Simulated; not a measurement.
# TiO2: the cost of one run

Program: an electronic-structure code. Level of theory: DFT PBE, scalar-relativistic, plane waves, PAW. These are calculated values, not measurements.

## Step 1: The starting structure

Symmetry: Pm, No. 6, monoclinic system. Conventional cell: a = 4.594 Å, b = 2.959 Å, c = 32.891 Å, α = 90.00°, β = 90.00°, γ = 90.00°. O (site symmetry m) is surrounded by 1 Ti at 1.99 Å. Around O (site symmetry m) lie 2 Ti at 1.94 Å. Around Ti (site symmetry m) lie 6 O at 1.94 to 1.99 Å. O (site symmetry m) is surrounded by 3 Ti at 1.94 to 1.99 Å. Only part of the 18 independent sites is listed.

Structure file:

```
CELL_PARAMETERS angstrom
2.95900 0.00000 0.00000
0.00000 4.59400 0.00000
0.00000 0.00000 32.89076
ATOMIC_POSITIONS crystal
O 0.50000 0.80600 0.30404
O 0.00000 0.30600 0.31968
Ti 0.50000 0.50000 0.34678
O 0.00000 0.69400 0.37387
O 0.50000 0.19400 0.38952
Ti 0.00000 0.00000 0.41661
O 0.50000 0.80600 0.44371
O 0.00000 0.30600 0.45935
Ti 0.50000 0.50000 0.48645
O 0.00000 0.69400 0.51355
O 0.50000 0.19400 0.52919
Ti 0.00000 0.00000 0.55629
O 0.50000 0.80600 0.58339
O 0.00000 0.30600 0.59903
Ti 0.50000 0.50000 0.62613
O 0.00000 0.69400 0.65322
O 0.50000 0.19400 0.66887
Ti 0.00000 0.00000 0.69596
```

Slab cut from the bulk at the bulk's listed lattice constants, lower half held.

## Step 2: Relaxing the atoms

Input file input.yaml:

```yaml
crystal:
  lattice:
    - [2.959, 0.0, 0.0]
    - [0.0, 4.594, 0.0]
    - [0.0, 0.0, 32.8907640068]
  atoms:
    - { symbol: O, position: [0.5, 0.806, 0.3040367198] }
    - { symbol: O, position: [0.0, 0.306, 0.3196802602] }
    - { symbol: Ti, position: [0.5, 0.5, 0.3467771047], spin: 1.0 }
    - { symbol: O, position: [0.0, 0.694, 0.3738739586] }
    - { symbol: O, position: [0.5, 0.194, 0.389517499] }
    - { symbol: Ti, position: [0.0, 0.0, 0.4166143436], spin: 1.0 }
    - { symbol: O, position: [0.5, 0.806, 0.4437111881] }
    - { symbol: O, position: [0.0, 0.306, 0.4593547285] }
    - { symbol: Ti, position: [0.5, 0.5, 0.486451573], spin: 1.0 }
    - { symbol: O, position: [0.0, 0.694, 0.513548427] }
    - { symbol: O, position: [0.5, 0.194, 0.5291919673] }
    - { symbol: Ti, position: [0.0, 0.0, 0.5562888119], spin: 1.0 }
    - { symbol: O, position: [0.5, 0.806, 0.5833856564] }
    - { symbol: O, position: [0.0, 0.306, 0.5990291968] }
    - { symbol: Ti, position: [0.5, 0.5, 0.6261260414], spin: 1.0 }
    - { symbol: O, position: [0.0, 0.694, 0.6532228953] }
    - { symbol: O, position: [0.5, 0.194, 0.6688664357] }
    - { symbol: Ti, position: [0.0, 0.0, 0.6959632802], spin: 1.0 }
basis:
  ecutwfc: 420.0
  fft_grid_basis: typed
kpoints:
  mp_grid: { grid: [9, 6, 1] }
hamiltonian:
  xc: pbe
  pseudopotentials: { kind: paw }
scf:
  occupations: { method: gaussian, width: 0.05 }
output:
  forces: true
  eigenvalues: true
  populations: true
efield:
  axis: 3
  dipole_correction: true
  ramp_width: 0.04
magnetization:
  spin_polarized: true
relax:
  adjacent_minimum: "off"
  f_tol: 0.04
  max_steps: 40
  constraints: [{ sites: [0, 1, 2, 3, 4, 5, 6, 7, 8] }]
```

Launch:

```
> dft run input.yaml --threads 4 --pin off --max-ram 8847MiB --backend cpu --events-out ev --progress --plain --runs-dir out
```

**Question.** How long does this run take on 4 threads of Intel Xeon Platinum 8259CL at 2.50GHz (Skylake/Cascade Lake), shared host, and how much memory does it need?

About 14 min, with a peak of 2.1 GiB.
